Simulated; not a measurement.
**Li: response to strain**

Li is deformed so: zz strain of +1 %. What stress and forces result, by LAPW, PAW and all-electron datasets made for the crystal?

Program: an electronic-structure code. Level of theory: DFT LDA, scalar-relativistic. These are calculated values, not measurements.

### 1 Starting point

Symmetry: R-3m, No. 166, trigonal system. Conventional cell: a = 3.101 Å, b = 3.101 Å, c = 22.765 Å, α = 90.00°, β = 90.00°, γ = 120.00°. Li (site symmetry -3m) has 12 Li at 3.10 Å as nearest neighbours. Li (site symmetry 3m) has 12 Li at 3.09 to 3.10 Å as nearest neighbours.

Coordinates:

```cif
data_structure
_symmetry_space_group_name_H-M 'R-3m:H'
_symmetry_Int_Tables_number 166
_cell_length_a 3.1010
_cell_length_b 3.1010
_cell_length_c 22.7649
_cell_angle_alpha 90.000
_cell_angle_beta 90.000
_cell_angle_gamma 120.000
_cell_volume 189.58
loop_
_atom_site_label
_atom_site_type_symbol
_atom_site_symmetry_multiplicity
_atom_site_Wyckoff_symbol
_atom_site_fract_x
_atom_site_fract_y
_atom_site_fract_z
_atom_site_occupancy
Li1 Li 3 a 0.00000 0.00000 0.00000 1
Li2 Li 6 c 0.33333 0.66667 0.88867 1
```

The file gives the conventional cell by its symmetry; the runs use the cell typed in the input.

Atoms are numbered in the order of the input: Li1, Li2, Li3.

### 2 After the deformation

Space group R-3m before, R-3m after.

### 3 Full-potential LAPW

Input file input.yaml:

```yaml
crystal:
  lattice:
    - [1.5504989657, 0.8951809952, 7.664183]
    - [-1.5504989657, 0.8951809952, 7.664183]
    - [0.0, -1.7903619905, 7.664183]
  atoms:
    - { symbol: Li, position: [0.0, 0.0, 0.0] }
    - { symbol: Li, position: [0.222, 0.222, 0.222] }
    - { symbol: Li, position: [0.778, 0.778, 0.778] }
kpoints:
  mp_grid: { grid: [12, 12, 12] }
  band_path:
    path:
      - [0.0, 0.0, 0.0]
      - [0.5, 0.5, 0.5]
      - [0.8242384168, 0.1757615832, 0.5]
      - [0.5, -0.1757615832, 0.1757615832]
      - [0.5, 0.0, 0.0]
      - [0.0, 0.0, 0.0]
      - [0.3378807916, -0.3378807916, 0.0]
      - [0.6621192084, 0.0, 0.3378807916]
      - [0.5, 0.0, 0.5]
    npoints: 5
scf:
  occupations: { method: fermi_dirac, width: 0.08 }
hamiltonian:
  xc: lda
  pseudopotentials: { kind: all_electron, lapw: { basis_error: 0.001 } }
output:
  forces: true
  stress: true
  eigenvalues: true
```

Launch:

```console
> dft run input.yaml --threads 1 --pin off --max-ram 4096MiB --backend cpu --events-out ev --progress --plain --runs-dir out
```

The program printed (excerpt; [...] marks lines left out):

```text
LAPW: plane waves up to 4.083 Å⁻¹, error target 1.0e-3 eV per atom; small_component_spin mean_spin; Li in spheres of 1.550 Å, 3 of its electrons in bands, Dirac shells []
[...]
Pseudopotentials: kind: all_electron
Pseudopotential: Li, LAPW, valence charge 3, Koelling and Harmon's equation, gaussian nucleus
Functional definition: SPW92
[...]
Crystal: 3 atoms, lattice volume = 63.826 Å³
Basis set: ecut = 63.51183702457757 eV, 63 PW (Γ), FFT grids on a1−a3, a2−a3, a3, exchange–correlation at level 2
Bands: 9, of which v1, the nominal top of the filled ones, is band 5 counted from 1 (4 counted from 0)
Symmetry: 12 space group operations
Space group: R-3m (ITA 166), of the structure as read, at distance tolerance 4.0e-5 Å
k-points: 189 of 1728
[...]
SCF iter   1: F=—  HF=-604.928417 eV  |F-HF|=—  |Δ(HF+E_count)|=         —  Δρ=1.57e-3  dr2=2.22e-3  ethr=2.51e-5  ⟨swp⟩=4.4  Hψ=15017  notcnv=0
[...]
the basis was enlarged: its passes take 4.5 MiB over the memory plan, 1 of 1 planned eigensolver slots
[...]
SCF iter   6: F=-604.925268 eV  HF=-604.925268 eV  |F-HF|=2.61e-10  |Δ(HF+E_count)|=   4.11e-8  Δρ=4.87e-7  dr2=3.19e-10  ethr=6.60e-9  ⟨swp⟩=2.0  Hψ=5744  notcnv=0
[...]
NSCF: frozen V_eff on 41 k-points
SCF converged after 6 iterations
Free energy (F): -604.925268 eV
[...]
E sigma→0 (E₀):  -604.909849 eV
Entropy (-TS):   -0.030837 eV (-10.279 meV/atom)
Fermi energy:    0.631916 eV
[...]
--- Forces (eV/Å), atoms counted from 1 ---
  atom   1  Li     0.00000000     0.00000000     0.00000000
  atom   2  Li    -0.00000000    -0.00000000     0.00796705
  atom   3  Li     0.00000000     0.00000000    -0.00796705
[...]
--- Stress (GPa, compression-positive) ---
       -1.280712       0.000000       0.000000
        0.000000      -1.280712       0.000000
        0.000000       0.000000      -1.664173
  P = ⅓ Tr σ = -1.4085 GPa (-14.085 kbar)
--- Band table (eV; the first three rows and the last of 189) ---
  k-point 0: bands = ["-45.0740", "-45.0618", "-45.0571", "-2.7941", "-0.9207", "-0.9196", "5.9994", "6.0263", "12.9397"]
[...]
```

Run time: 7 s. Hardware: 1 thread of Arm Neoverse V1, shared host; peak memory 0.25 GiB.

This run gives: pressure -1.41 GPa; no gap; largest force 0.008 eV/Å.

### 4 PAW on the default files

Input file input.yaml:

```yaml
crystal:
  lattice:
    - [1.5504989657, 0.8951809952, 7.664183]
    - [-1.5504989657, 0.8951809952, 7.664183]
    - [0.0, -1.7903619905, 7.664183]
  atoms:
    - { symbol: Li, position: [0.0, 0.0, 0.0] }
    - { symbol: Li, position: [0.222, 0.222, 0.222] }
    - { symbol: Li, position: [0.778, 0.778, 0.778] }
kpoints:
  mp_grid: { grid: [12, 12, 12] }
scf:
  occupations: { method: fermi_dirac, width: 0.08 }
hamiltonian:
  xc: lda
  pseudopotentials: { kind: paw }
output:
  forces: true
  stress: true
  eigenvalues: true
  efg: { contact_densities: true }
```

Launch:

```console
> dft run input.yaml --threads 1 --pin off --max-ram 4096MiB --backend cpu --events-out ev --progress --plain --runs-dir out
```

The program printed (excerpt; [...] marks lines left out):

```text
[...]
Pseudopotentials: kind: paw
Pseudopotential: Li, paw, valence charge 3, recommended cutoff 420 eV (normal)
[... 1 set-up line as earlier in the session ...]
[...]
Crystal: 3 atoms, lattice volume = 63.826 Å³
Basis set: ecut = 420 eV, 1243 PW (Γ), FFT grids on a1−a3, a2−a3, a3
Bands: 9, of which v1, the nominal top of the filled ones, is band 5 counted from 1 (4 counted from 0)
[... 2 set-up lines as earlier in the session ...]
k-points: 189 of 1728
[...]
SCF iter   1: F=—  HF=-604.923008 eV  |F-HF|=—  |Δ(HF+E_count)|=         —  Δρ=4.30e-3  dr2=3.22e-3  ethr=1.77e-3  ⟨swp⟩=4.0  Hψ=9599  notcnv=0
[...]
SCF iter   6: F=-604.909969 eV  HF=-604.909969 eV  |F-HF|=5.71e-11  |Δ(HF+E_count)|=   6.64e-9  Δρ=2.71e-7  dr2=1.01e-10  ethr=4.88e-10  ⟨swp⟩=2.0  Hψ=5145  notcnv=0
[...]
SCF converged after 6 iterations
[...]
  atom   3  Li     0.00000000     0.00000000    -0.00795188
[...]
--- Stress (GPa, compression-positive) ---
       -1.290708       0.000000       0.000000
        0.000000      -1.290708       0.000000
        0.000000       0.000000      -1.673876
  P = ⅓ Tr σ = -1.4184 GPa (-14.184 kbar)
--- PAW observables at the nuclei: V_zz in 10²¹ V/m², potentials from the cell's mean, atoms counted from 1 ---
  atom   1  Li V_zz =    -0.000335   η = 0.0000   by run symmetry: allowed
            electrostatic potential = -159.806474 V   contact ρ = 91.635520 e/Å³
  atom   2  Li V_zz =    +0.001134   η = 0.0000   by run symmetry: allowed
            electrostatic potential = -159.817460 V   contact ρ = 91.637718 e/Å³
  atom   3  Li V_zz =    +0.001134   η = 0.0000   by run symmetry: allowed
            electrostatic potential = -159.817460 V   contact ρ = 91.637718 e/Å³
--- Band table (eV; the first three rows and the last of 189) ---
  k-point 0: bands = ["-44.9359", "-44.9236", "-44.9189", "-2.6876", "-0.8145", "-0.8134", "6.1038", "6.1305", "13.0365"]
[...]
```

Wall time 5.5 s (1 thread of Arm Neoverse V1, shared host); peak memory 0.36 GiB.

Result: pressure -1.42 GPa; no gap; largest force 0.008 eV/Å.

### 5 All-electron PAW on datasets made for the crystal

input.yaml, as its differences from that of step 4:

```diff
@@ -15,3 +15,3 @@
   xc: lda
-  pseudopotentials: { kind: paw }
+  pseudopotentials: { kind: all_electron, datasets: crystal }
 output:
```

Launch:

```console
> dft run input.yaml --threads 1 --pin off --max-ram 4096MiB --backend cpu --events-out ev --progress --plain --runs-dir out
```

The program printed (excerpt; [...] marks lines left out):

```text
[...]
[... 1 set-up line as earlier in the session ...]
Pseudopotential: Li, paw, valence charge 1, recommended cutoff 100 eV (normal), Koelling and Harmon's equation, gaussian nucleus
[... 1 set-up line as earlier in the session ...]
[...]
Crystal: 3 atoms, lattice volume = 63.826 Å³
Basis set: ecut = 100 eV, 151 PW (Γ), FFT grids on a1−a3, a2−a3, a3
Bands: 6, of which v1, the nominal top of the filled ones, is band 2 counted from 1 (1 counted from 0)
[... 2 set-up lines as earlier in the session ...]
k-points: 189 of 1728
[...]
SCF iter   1: F=—  HF=-604.925796 eV  |F-HF|=—  |Δ(HF+E_count)|=         —  Δρ=2.17e-3  dr2=4.11e-3  ethr=1.33e-4  ⟨swp⟩=6.0  Hψ=9123  notcnv=0
[...]
SCF iter   6: F=-604.926322 eV  HF=-604.926322 eV  |F-HF|=3.58e-9  |Δ(HF+E_count)|=   2.58e-6  Δρ=2.64e-6  dr2=1.46e-8  ethr=1.87e-6  ⟨swp⟩=2.0  Hψ=1543  notcnv=0
[...]
  atom   2  Li     0.00000000    -0.00000000     0.00790069
  atom   3  Li    -0.00000000     0.00000000    -0.00790069
[...]
--- Stress (GPa, compression-positive) ---
       -1.284817       0.000000       0.000000
        0.000000      -1.284817       0.000000
       -0.000000       0.000000      -1.668218
  P = ⅓ Tr σ = -1.4126 GPa (-14.126 kbar)
--- PAW observables at the nuclei: V_zz in 10²¹ V/m², potentials from the cell's mean, atoms counted from 1 ---
  atom   1  Li V_zz =    -0.000210   η = 0.0000   by run symmetry: allowed
            electrostatic potential = -159.447573 V   contact ρ = 91.642499 e/Å³
  atom   2  Li V_zz =    +0.000872   η = 0.0000   by run symmetry: allowed
            electrostatic potential = -159.457930 V   contact ρ = 91.644240 e/Å³
  atom   3  Li V_zz =    +0.000872   η = 0.0000   by run symmetry: allowed
            electrostatic potential = -159.457930 V   contact ρ = 91.644240 e/Å³
--- Band table (eV; the first three rows and the last of 189) ---
  k-point 0: bands = ["-2.7942", "-0.9209", "-0.9198", "5.9976"]
[...]
```

Wall time 5 s (1 thread of Arm Neoverse V1, shared host); peak memory 0.29 GiB.

This run gives: pressure -1.41 GPa; largest force 0.008 eV/Å.

### 6 Side by side

Stress (GPa, compression positive):

```
          method     xx     yy     zz    yz    xz    xy
            LAPW  -1.28  -1.28  -1.66  0.00  0.00  0.00
             PAW  -1.29  -1.29  -1.67  0.00  0.00  0.00
crystal datasets  -1.28  -1.28  -1.67  0.00  0.00  0.00
```

Forces (eV/Å):

```
atom  LAPW x  LAPW y  LAPW z  PAW x  PAW y   PAW z  crystal datasets x  crystal datasets y  crystal datasets z
 Li1   0.000   0.000   0.000  0.000  0.000   0.000               0.000               0.000               0.000
 Li2   0.000   0.000   0.008  0.000  0.000   0.008               0.000               0.000               0.008
 Li3   0.000   0.000  -0.008  0.000  0.000  -0.008               0.000               0.000              -0.008
```

| method | pressure (GPa) | largest force (eV/Å) | SCF cycles, all passes |
| --- | --- | --- | --- |
| LAPW | -1.41 | 0.008 | 6 |
| PAW | -1.42 | 0.008 | 6 |
| crystal datasets | -1.41 | 0.008 | 6 |

### 7 Outcome

```
                                 quantity                                              value
                                 pressure  LAPW -1.41, PAW -1.42, crystal datasets -1.41 GPa
largest shear or deviatoric stress (LAPW)                                           0.26 GPa
```

What this shows: The largest part of the stress beyond the pressure is 0.26 GPa in size, in the zz component; the atoms are carried along and not relaxed. No run of the undeformed cell stands beside it, so the pressure holds what the given cell had before the change. PAW: stress within 0.01 GPa of LAPW. Crystal datasets: stress within 0.01 GPa of LAPW.
